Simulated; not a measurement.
**BGeO (quartet): wB97M-V, B2PLYP, PBE-QIDH, RPA-PBE over vertical spin and charge gaps and displaced geometries, cc-pVDZ**

How well do these functionals follow the top wave-function level for BGeO (quartet) over vertical spin and charge gaps and displaced geometries?

Computed with an electronic-structure code, Gaussian basis. Level: cc-pVDZ, all electrons in the functionals, frozen cores in the correlation of double hybrids and RPA.

To be run: wB97M-V, B2PLYP, PBE-QIDH, RPA-PBE, at charge 0, quartet; charge 0, doublet; charge 0, sextet; charge 1, triplet; charge 1, quintet; displaced geometry v1; displaced geometry v2 (not every functional at every point).

32 further runs of the same task are left out: 6 for a known fault of the program, 11 that didn't finish, 15 set aside as unsound or not needed.

## (1) What is computed

The geometry is a PBE0/def2-TZVP stationary point (not a proven minimum). No spin-orbit coupling is included. The filled d shell of Ge may be among the frozen orbitals whatever the setting's name suggests; the logs give the count.

3 atoms, charge 0, spin multiplicity 4.

Atoms are counted from 1 here; the program's logs count them from 0.

Bond lengths: B1–Ge2 1.875 Å, Ge2–O3 1.621 Å. Angles: B1–Ge2–O3 180.0°.

No dispersion term is added; wB97M-V holds VV10 nonlocal correlation.

The geometry shown and the zero of energy belong to the point charge 0, quartet. The yardstick, UCCSD(T), and other wave-function levels (R restricted, U unrestricted, valence and pair active spaces) come from earlier runs.

## (2) wB97M-V, charge 0, quartet

in.yaml

```yaml
crystal:
  periodic: [false, false, false]
  atoms:
    - {symbol: B, position_ang: [0.000000, 0.000000, 1.790400]}
    - {symbol: Ge, position_ang: [0.000000, 0.000000, -0.084500]}
    - {symbol: O, position_ang: [0.000000, 0.000000, -1.705900]}
basis:
  gaussian: {orbitals: cc-pVDZ}
magnetization: {spin_polarized: true, initial_magnetization: 3}
hamiltonian: {xc: {name: wB97M-V}}
output: {forces: true, orbitals: {seedname: orbitals}}
```

Launch:

```sh
> dft run in.yaml --threads 1 --pin off --events-out ev --progress --plain --max-ram 2393MiB
```

What it wrote (excerpt; [...] marks lines left out):

```text
Functional definition: wB97M-V
  name "wB97M-V"
  cite "Mardirossian & Head-Gordon, J. Chem. Phys. 144, 214110 (2016) doi:10.1063/1.4952647"
  cite "Becke, J. Chem. Phys. 107, 8554 (1997) doi:10.1063/1.475007"
  cite "Vydrov & Van Voorhis, J. Chem. Phys. 133, 244103 (2010) doi:10.1063/1.3521275"
  # Of w^i u^j: cxij and so on, Table III.
[...]
  gx(w, u) = 1 - cx + cx01*u + cx10*w
  gss(w, u) = css00 + css04*u^4 + css10*w + css20*w^2 + css43*w^4*u^3
  gos(w, u) = cos00 + cos10*w + (cos20 + cos21*u)*w^2 + (cos60 + cos61*u)*w^6
[...]
      + integral(e_c_pw_mod_opposite_spin*gos(b97_w_opposite, b97_u_opposite)) + vv10(b, c)
591 factors; integrals over basis functions are off by at most 1.1e-3 eV
150 factors; integrals over basis functions are off by at most 7.1e-6 eV
[...]
mean field -59231.10865679 eV, -2176.7030948497 hartree, gradient 4.0e-5 eV, S^2 3.760804; 0 other end points of the search recorded, 0 dependent functions left out
[...]
reference -59231.10868730 eV, -2176.7030959709 hartree; 24, 21 occupied and 31, 34 virtual orbitals, 591 factors
Total energy: -59231.10868730 eV, -2176.7030959709 hartree
Atom 0 at     0.000000     0.000000     1.790400 Å, force     0.000000     0.000000    -0.095381 eV/Å
Atom 1 at     0.000000     0.000000    -0.084500 Å, force    -0.000000    -0.000000     0.576169 eV/Å
Atom 2 at     0.000000     0.000000    -1.705900 Å, force    -0.000000     0.000000    -0.480788 eV/Å
Dipole moment:    -0.000000    -0.000000     0.408504 e Å
```

It took 11 s on 1 thread of Arm Neoverse V2, shared host.

From the report: ⟨S²⟩ of the determinant 3.761 (pure quartet: 3.75).

## (3) wB97M-V, charge 0, doublet

in.yaml, as its differences from that of step 2:

```diff
@@ -8,4 +8,4 @@
   gaussian: {orbitals: cc-pVDZ}
-magnetization: {spin_polarized: true, initial_magnetization: 3}
+magnetization: {spin_polarized: true, initial_magnetization: 1}
 hamiltonian: {xc: {name: wB97M-V}}
-output: {forces: true, orbitals: {seedname: orbitals}}
+output: {orbitals: {seedname: orbitals}}
```

Same command.

What it wrote (excerpt; [...] marks lines left out):

```text
Functional definition: wB97M-V
  name "wB97M-V"
  cite "Mardirossian & Head-Gordon, J. Chem. Phys. 144, 214110 (2016) doi:10.1063/1.4952647"
  cite "Becke, J. Chem. Phys. 107, 8554 (1997) doi:10.1063/1.475007"
  cite "Vydrov & Van Voorhis, J. Chem. Phys. 133, 244103 (2010) doi:10.1063/1.3521275"
  # Of w^i u^j: cxij and so on, Table III.
[...]
  gx(w, u) = 1 - cx + cx01*u + cx10*w
  gss(w, u) = css00 + css04*u^4 + css10*w + css20*w^2 + css43*w^4*u^3
  gos(w, u) = cos00 + cos10*w + (cos20 + cos21*u)*w^2 + (cos60 + cos61*u)*w^6
[...]
      + integral(e_c_pw_mod_opposite_spin*gos(b97_w_opposite, b97_u_opposite)) + vv10(b, c)
591 factors; integrals over basis functions are off by at most 1.1e-3 eV
150 factors; integrals over basis functions are off by at most 7.1e-6 eV
[...]
mean field -59230.90318710 eV, -2176.6955439777 hartree, gradient 6.5e-6 eV, S^2 0.922096; 6 other end points of the search recorded, 0 dependent functions left out
reference -59230.90321837 eV, -2176.6955451270 hartree; 23, 22 occupied and 32, 33 virtual orbitals, 591 factors
Total energy: -59230.90321837 eV, -2176.6955451270 hartree
```

Run time: 36 s. Hardware: 1 thread of Arm Neoverse V2, shared host.

From the report: ⟨S²⟩ of the determinant 0.922 (pure doublet: 0.75).

From charge 0, quartet: +0.205 eV.

## (4) wB97M-V, charge 0, sextet

in.yaml, as its differences from that of step 3:

```diff
@@ -8,3 +8,3 @@
   gaussian: {orbitals: cc-pVDZ}
-magnetization: {spin_polarized: true, initial_magnetization: 1}
+magnetization: {spin_polarized: true, initial_magnetization: 5}
 hamiltonian: {xc: {name: wB97M-V}}
```

Same command.

What it wrote (excerpt; [...] marks lines left out):

```text
Functional definition: wB97M-V
  name "wB97M-V"
  cite "Mardirossian & Head-Gordon, J. Chem. Phys. 144, 214110 (2016) doi:10.1063/1.4952647"
  cite "Becke, J. Chem. Phys. 107, 8554 (1997) doi:10.1063/1.475007"
  cite "Vydrov & Van Voorhis, J. Chem. Phys. 133, 244103 (2010) doi:10.1063/1.3521275"
  # Of w^i u^j: cxij and so on, Table III.
[...]
  gx(w, u) = 1 - cx + cx01*u + cx10*w
  gss(w, u) = css00 + css04*u^4 + css10*w + css20*w^2 + css43*w^4*u^3
  gos(w, u) = cos00 + cos10*w + (cos20 + cos21*u)*w^2 + (cos60 + cos61*u)*w^6
[...]
      + integral(e_c_pw_mod_opposite_spin*gos(b97_w_opposite, b97_u_opposite)) + vv10(b, c)
593 factors; integrals over basis functions are off by at most 1.1e-3 eV
150 factors; integrals over basis functions are off by at most 7.1e-6 eV
[...]
mean field -59225.80809479 eV, -2176.5083027888 hartree, gradient 1.9e-5 eV, S^2 8.754803; 2 other end points of the search recorded, 0 dependent functions left out
reference -59225.80812421 eV, -2176.5083038700 hartree; 25, 20 occupied and 30, 35 virtual orbitals, 593 factors
Total energy: -59225.80812421 eV, -2176.5083038700 hartree
```

Run time: 12 s. Hardware: 1 thread of Arm Neoverse V2, shared host.

From the report: ⟨S²⟩ of the determinant 8.755 (pure sextet: 8.75).

From charge 0, quartet: +5.301 eV.

## (5) wB97M-V, charge 1, triplet

in.yaml, as its differences from that of step 4:

```diff
@@ -8,4 +8,5 @@
   gaussian: {orbitals: cc-pVDZ}
-magnetization: {spin_polarized: true, initial_magnetization: 5}
+total_charge: 1
+magnetization: {spin_polarized: true, initial_magnetization: 2}
 hamiltonian: {xc: {name: wB97M-V}}
-output: {orbitals: {seedname: orbitals}}
+output: {forces: true, orbitals: {seedname: orbitals}}
```

The command is unchanged.

What it wrote (excerpt; [...] marks lines left out):

```text
Functional definition: wB97M-V
  name "wB97M-V"
  cite "Mardirossian & Head-Gordon, J. Chem. Phys. 144, 214110 (2016) doi:10.1063/1.4952647"
  cite "Becke, J. Chem. Phys. 107, 8554 (1997) doi:10.1063/1.475007"
  cite "Vydrov & Van Voorhis, J. Chem. Phys. 133, 244103 (2010) doi:10.1063/1.3521275"
  # Of w^i u^j: cxij and so on, Table III.
[...]
  gx(w, u) = 1 - cx + cx01*u + cx10*w
  gss(w, u) = css00 + css04*u^4 + css10*w + css20*w^2 + css43*w^4*u^3
  gos(w, u) = cos00 + cos10*w + (cos20 + cos21*u)*w^2 + (cos60 + cos61*u)*w^6
[...]
      + integral(e_c_pw_mod_opposite_spin*gos(b97_w_opposite, b97_u_opposite)) + vv10(b, c)
589 factors; integrals over basis functions are off by at most 1.1e-3 eV
150 factors; integrals over basis functions are off by at most 7.1e-6 eV
[...]
mean field -59221.83344632 eV, -2176.3622371516 hartree, gradient 4.4e-5 eV, S^2 2.007544; 3 other end points of the search recorded, 0 dependent functions left out
[...]
reference -59221.83347909 eV, -2176.3622383559 hartree; 23, 21 occupied and 32, 34 virtual orbitals, 589 factors
Total energy: -59221.83347909 eV, -2176.3622383559 hartree
Atom 0 at     0.000000     0.000000     1.790400 Å, force     0.000000     0.000000     2.462850 eV/Å
Atom 1 at     0.000000     0.000000    -0.084500 Å, force    -0.000000    -0.000000    -3.300972 eV/Å
Atom 2 at     0.000000     0.000000    -1.705900 Å, force    -0.000000     0.000000     0.838122 eV/Å
Dipole moment:    -0.000000    -0.000000     1.252800 e Å
```

Run time: 16 s. Hardware: 1 thread of Arm Neoverse V2, shared host.

From the report: ⟨S²⟩ of the determinant 2.008 (pure triplet: 2.00).

From charge 0, quartet: +9.275 eV.

## (6) wB97M-V, charge 1, quintet

in.yaml, as its differences from that of step 5:

```diff
@@ -9,3 +9,3 @@
 total_charge: 1
-magnetization: {spin_polarized: true, initial_magnetization: 2}
+magnetization: {spin_polarized: true, initial_magnetization: 4}
 hamiltonian: {xc: {name: wB97M-V}}
```

Launched as before.

What it wrote (excerpt; [...] marks lines left out):

```text
Functional definition: wB97M-V
  name "wB97M-V"
  cite "Mardirossian & Head-Gordon, J. Chem. Phys. 144, 214110 (2016) doi:10.1063/1.4952647"
  cite "Becke, J. Chem. Phys. 107, 8554 (1997) doi:10.1063/1.475007"
  cite "Vydrov & Van Voorhis, J. Chem. Phys. 133, 244103 (2010) doi:10.1063/1.3521275"
  # Of w^i u^j: cxij and so on, Table III.
[...]
  gx(w, u) = 1 - cx + cx01*u + cx10*w
  gss(w, u) = css00 + css04*u^4 + css10*w + css20*w^2 + css43*w^4*u^3
  gos(w, u) = cos00 + cos10*w + (cos20 + cos21*u)*w^2 + (cos60 + cos61*u)*w^6
[...]
      + integral(e_c_pw_mod_opposite_spin*gos(b97_w_opposite, b97_u_opposite)) + vv10(b, c)
589 factors; integrals over basis functions are off by at most 1.1e-3 eV
150 factors; integrals over basis functions are off by at most 7.1e-6 eV
[...]
mean field -59219.95141192 eV, -2176.2930736632 hartree, gradient 3.2e-5 eV, S^2 6.007501; 0 other end points of the search recorded, 0 dependent functions left out
[...]
reference -59219.95144327 eV, -2176.2930748153 hartree; 24, 20 occupied and 31, 35 virtual orbitals, 589 factors
Total energy: -59219.95144327 eV, -2176.2930748153 hartree
Atom 0 at     0.000000     0.000000     1.790400 Å, force     0.000000     0.000000    -0.065814 eV/Å
Atom 1 at     0.000000     0.000000    -0.084500 Å, force    -0.000000    -0.000000     6.906781 eV/Å
Atom 2 at     0.000000     0.000000    -1.705900 Å, force    -0.000000     0.000000    -6.840968 eV/Å
Dipole moment:    -0.000000    -0.000000     0.457168 e Å
```

Wall time 14 s (1 thread of Arm Neoverse V2, shared host).

From the report: ⟨S²⟩ of the determinant 6.008 (pure quintet: 6.00).

From charge 0, quartet: +11.157 eV.

## (7) wB97M-V, displaced geometry v1

in.yaml

```yaml
crystal:
  periodic: [false, false, false]
  atoms:
    - {symbol: B, position_ang: [-0.015433, -0.009008, 1.812040]}
    - {symbol: Ge, position_ang: [-0.016266, -0.025151, -0.074013]}
    - {symbol: O, position_ang: [0.031698, 0.034159, -1.738027]}
basis:
  gaussian: {orbitals: cc-pVDZ}
magnetization: {spin_polarized: true, initial_magnetization: 3}
hamiltonian: {xc: {name: wB97M-V}}
output: {orbitals: {seedname: orbitals}}
```

Same command.

What it wrote (excerpt; [...] marks lines left out):

```text
Functional definition: wB97M-V
  name "wB97M-V"
  cite "Mardirossian & Head-Gordon, J. Chem. Phys. 144, 214110 (2016) doi:10.1063/1.4952647"
  cite "Becke, J. Chem. Phys. 107, 8554 (1997) doi:10.1063/1.475007"
  cite "Vydrov & Van Voorhis, J. Chem. Phys. 133, 244103 (2010) doi:10.1063/1.3521275"
  # Of w^i u^j: cxij and so on, Table III.
[...]
  gx(w, u) = 1 - cx + cx01*u + cx10*w
  gss(w, u) = css00 + css04*u^4 + css10*w + css20*w^2 + css43*w^4*u^3
  gos(w, u) = cos00 + cos10*w + (cos20 + cos21*u)*w^2 + (cos60 + cos61*u)*w^6
[...]
      + integral(e_c_pw_mod_opposite_spin*gos(b97_w_opposite, b97_u_opposite)) + vv10(b, c)
591 factors; integrals over basis functions are off by at most 1.1e-3 eV
150 factors; integrals over basis functions are off by at most 6.8e-6 eV
[...]
mean field -59231.07941612 eV, -2176.7020202746 hartree, gradient 4.9e-5 eV, S^2 3.763299; 0 other end points of the search recorded, 0 dependent functions left out
reference -59231.07944653 eV, -2176.7020213922 hartree; 24, 21 occupied and 31, 34 virtual orbitals, 591 factors
Total energy: -59231.07944653 eV, -2176.7020213922 hartree
```

Run time: 9.5 s. Hardware: 1 thread of Arm Neoverse V2, shared host.

From the report: ⟨S²⟩ of the determinant 3.763 (pure quartet: 3.75).

From charge 0, quartet: +0.029 eV.

## (8) wB97M-V, displaced geometry v2

in.yaml

```yaml
crystal:
  periodic: [false, false, false]
  atoms:
    - {symbol: B, position_ang: [0.084376, 0.005225, 1.785398]}
    - {symbol: Ge, position_ang: [-0.080498, 0.013599, -0.077909]}
    - {symbol: O, position_ang: [-0.003878, -0.018825, -1.707489]}
basis:
  gaussian: {orbitals: cc-pVDZ}
magnetization: {spin_polarized: true, initial_magnetization: 3}
hamiltonian: {xc: {name: wB97M-V}}
output: {forces: true, orbitals: {seedname: orbitals}}
```

Same command.

What it wrote (excerpt; [...] marks lines left out):

```text
Functional definition: wB97M-V
  name "wB97M-V"
  cite "Mardirossian & Head-Gordon, J. Chem. Phys. 144, 214110 (2016) doi:10.1063/1.4952647"
  cite "Becke, J. Chem. Phys. 107, 8554 (1997) doi:10.1063/1.475007"
  cite "Vydrov & Van Voorhis, J. Chem. Phys. 133, 244103 (2010) doi:10.1063/1.3521275"
  # Of w^i u^j: cxij and so on, Table III.
[...]
  gx(w, u) = 1 - cx + cx01*u + cx10*w
  gss(w, u) = css00 + css04*u^4 + css10*w + css20*w^2 + css43*w^4*u^3
  gos(w, u) = cos00 + cos10*w + (cos20 + cos21*u)*w^2 + (cos60 + cos61*u)*w^6
[...]
      + integral(e_c_pw_mod_opposite_spin*gos(b97_w_opposite, b97_u_opposite)) + vv10(b, c)
591 factors; integrals over basis functions are off by at most 1.1e-3 eV
150 factors; integrals over basis functions are off by at most 6.6e-6 eV
[...]
mean field -59231.09488078 eV, -2176.7025885907 hartree, gradient 7.3e-5 eV, S^2 3.761863; 0 other end points of the search recorded, 0 dependent functions left out
[...]
reference -59231.09491133 eV, -2176.7025897132 hartree; 24, 21 occupied and 31, 34 virtual orbitals, 591 factors
Total energy: -59231.09491133 eV, -2176.7025897132 hartree
Atom 0 at     0.084376     0.005225     1.785398 Å, force    -0.121716     0.022309     0.034912 eV/Å
Atom 1 at    -0.080498     0.013599    -0.077909 Å, force     0.263806    -0.047738    -0.022016 eV/Å
Atom 2 at    -0.003878    -0.018825    -1.707489 Å, force    -0.142090     0.025430    -0.012896 eV/Å
Dipole moment:    -0.048242     0.013490     0.420327 e Å
```

It took 11 s on 1 thread of Arm Neoverse V2, shared host.

From the report: ⟨S²⟩ of the determinant 3.762 (pure quartet: 3.75).

From charge 0, quartet: +0.014 eV.

## (9) B2PLYP, charge 0, quartet

in.yaml

```yaml
crystal:
  periodic: [false, false, false]
  atoms:
    - {symbol: B, position_ang: [0.000000, 0.000000, 1.790400]}
    - {symbol: Ge, position_ang: [0.000000, 0.000000, -0.084500]}
    - {symbol: O, position_ang: [0.000000, 0.000000, -1.705900]}
basis:
  gaussian: {orbitals: cc-pVDZ}
magnetization: {spin_polarized: true, initial_magnetization: 3}
hamiltonian: {xc: {name: B2PLYP}}
correlation: {electrons: outside_noble_gas}
```

Same command.

What it wrote (excerpt; [...] marks lines left out):

```text
Functional definition: B2PLYP
  name "B2PLYP"
  cite "Grimme, J. Chem. Phys. 124, 034108 (2006) doi:10.1063/1.2148954"
  cite "Becke, Phys. Rev. A 38, 3098 (1988) doi:10.1103/PhysRevA.38.3098"
  cite "Lee, Yang & Parr, Phys. Rev. B 37, 785 (1988) doi:10.1103/PhysRevB.37.785"
[...]
591 factors; integrals over basis functions are off by at most 1.1e-3 eV
[...]
mean field -59218.43997689 eV, -2176.2375294503 hartree, gradient 2.8e-6 eV, S^2 3.766874; 0 other end points of the search recorded, 0 dependent functions left out
16 core orbitals not correlated: weight in the atoms' cores, before any rotation towards them, 0.981 or more for the frozen orbitals, at most 0.017 for the correlated occupied ones
reference -59218.44008760 eV, -2176.2375335188 hartree; 8, 5 occupied and 31, 34 virtual orbitals, 591 factors
second order -11.32806026 eV of doubles, -0.00000000 eV of singles
Total energy: -59221.49866387 eV, -2176.3499341236 hartree
```

It took 4.2 s on 1 thread of Arm Neoverse V2, shared host.

From the report: ⟨S²⟩ of the determinant 3.767 (pure quartet: 3.75).

## (10) B2PLYP, charge 0, doublet

in.yaml, as its differences from that of step 9:

```diff
@@ -8,3 +8,3 @@
   gaussian: {orbitals: cc-pVDZ}
-magnetization: {spin_polarized: true, initial_magnetization: 3}
+magnetization: {spin_polarized: true, initial_magnetization: 1}
 hamiltonian: {xc: {name: B2PLYP}}
```

Same command.

What it wrote (excerpt; [...] marks lines left out):

```text
Functional definition: B2PLYP
  name "B2PLYP"
  cite "Grimme, J. Chem. Phys. 124, 034108 (2006) doi:10.1063/1.2148954"
  cite "Becke, Phys. Rev. A 38, 3098 (1988) doi:10.1103/PhysRevA.38.3098"
  cite "Lee, Yang & Parr, Phys. Rev. B 37, 785 (1988) doi:10.1103/PhysRevB.37.785"
[...]
591 factors; integrals over basis functions are off by at most 1.1e-3 eV
[...]
mean field -59218.14552245 eV, -2176.2267084493 hartree, gradient 3.8e-6 eV, S^2 1.443601; 8 other end points of the search recorded, 0 dependent functions left out
16 core orbitals not correlated: weight in the atoms' cores, before any rotation towards them, 0.982 or more for the frozen orbitals, at most 0.016 for the correlated occupied ones
reference -59218.14563131 eV, -2176.2267124500 hartree; 7, 6 occupied and 32, 33 virtual orbitals, 591 factors
second order -11.76557899 eV of doubles, -0.00000000 eV of singles
Total energy: -59221.32233764 eV, -2176.3434542543 hartree
```

Run time: 14 s. Hardware: 1 thread of Arm Neoverse V2, shared host.

From the report: ⟨S²⟩ of the determinant 1.444 (pure doublet: 0.75). The determinant is far from a pure spin state, so its energy mixes those of several spin states (harmless only where they are near-degenerate, as at dissociation).

From charge 0, quartet: +0.176 eV.

## (11) B2PLYP, charge 0, sextet

in.yaml, as its differences from that of step 10:

```diff
@@ -8,3 +8,3 @@
   gaussian: {orbitals: cc-pVDZ}
-magnetization: {spin_polarized: true, initial_magnetization: 1}
+magnetization: {spin_polarized: true, initial_magnetization: 5}
 hamiltonian: {xc: {name: B2PLYP}}
```

Same command.

What it wrote (excerpt; [...] marks lines left out):

```text
Functional definition: B2PLYP
  name "B2PLYP"
  cite "Grimme, J. Chem. Phys. 124, 034108 (2006) doi:10.1063/1.2148954"
  cite "Becke, Phys. Rev. A 38, 3098 (1988) doi:10.1103/PhysRevA.38.3098"
  cite "Lee, Yang & Parr, Phys. Rev. B 37, 785 (1988) doi:10.1103/PhysRevB.37.785"
[...]
593 factors; integrals over basis functions are off by at most 1.1e-3 eV
[...]
mean field -59213.72872791 eV, -2176.0643942438 hartree, gradient 3.8e-6 eV, S^2 8.757185; 4 other end points of the search recorded, 0 dependent functions left out
16 core orbitals not correlated: weight in the atoms' cores, before any rotation towards them, 0.952 or more for the frozen orbitals, at most 0.046 for the correlated occupied ones
reference -59213.72884238 eV, -2176.0643984505 hartree; 9, 4 occupied and 30, 35 virtual orbitals, 593 factors
second order -8.26645198 eV of doubles, -0.00000000 eV of singles
Total energy: -59215.96078441 eV, -2176.1464208074 hartree
```

It took 6.5 s on 1 thread of Arm Neoverse V2, shared host.

From the report: ⟨S²⟩ of the determinant 8.757 (pure sextet: 8.75).

From charge 0, quartet: +5.538 eV.

## (12) B2PLYP, charge 1, triplet

in.yaml, as its differences from that of step 11:

```diff
@@ -8,3 +8,4 @@
   gaussian: {orbitals: cc-pVDZ}
-magnetization: {spin_polarized: true, initial_magnetization: 5}
+total_charge: 1
+magnetization: {spin_polarized: true, initial_magnetization: 2}
 hamiltonian: {xc: {name: B2PLYP}}
```

Same command.

What it wrote (excerpt; [...] marks lines left out):

```text
Functional definition: B2PLYP
  name "B2PLYP"
  cite "Grimme, J. Chem. Phys. 124, 034108 (2006) doi:10.1063/1.2148954"
  cite "Becke, Phys. Rev. A 38, 3098 (1988) doi:10.1103/PhysRevA.38.3098"
  cite "Lee, Yang & Parr, Phys. Rev. B 37, 785 (1988) doi:10.1103/PhysRevB.37.785"
[...]
589 factors; integrals over basis functions are off by at most 1.1e-3 eV
[...]
mean field -59209.32742729 eV, -2175.9026494292 hartree, gradient 3.1e-6 eV, S^2 2.015526; 3 other end points of the search recorded, 0 dependent functions left out
16 core orbitals not correlated: weight in the atoms' cores, before any rotation towards them, 0.984 or more for the frozen orbitals, at most 0.014 for the correlated occupied ones
reference -59209.32754848 eV, -2175.9026538830 hartree; 7, 5 occupied and 32, 34 virtual orbitals, 589 factors
second order -11.69770090 eV of doubles, -0.00000000 eV of singles
Total energy: -59212.48592772 eV, -2176.0187221793 hartree
```

Run time: 9 s. Hardware: 1 thread of Arm Neoverse V2, shared host.

From the report: ⟨S²⟩ of the determinant 2.016 (pure triplet: 2.00).

From charge 0, quartet: +9.013 eV.

(Part 1 of 2 ends here.)
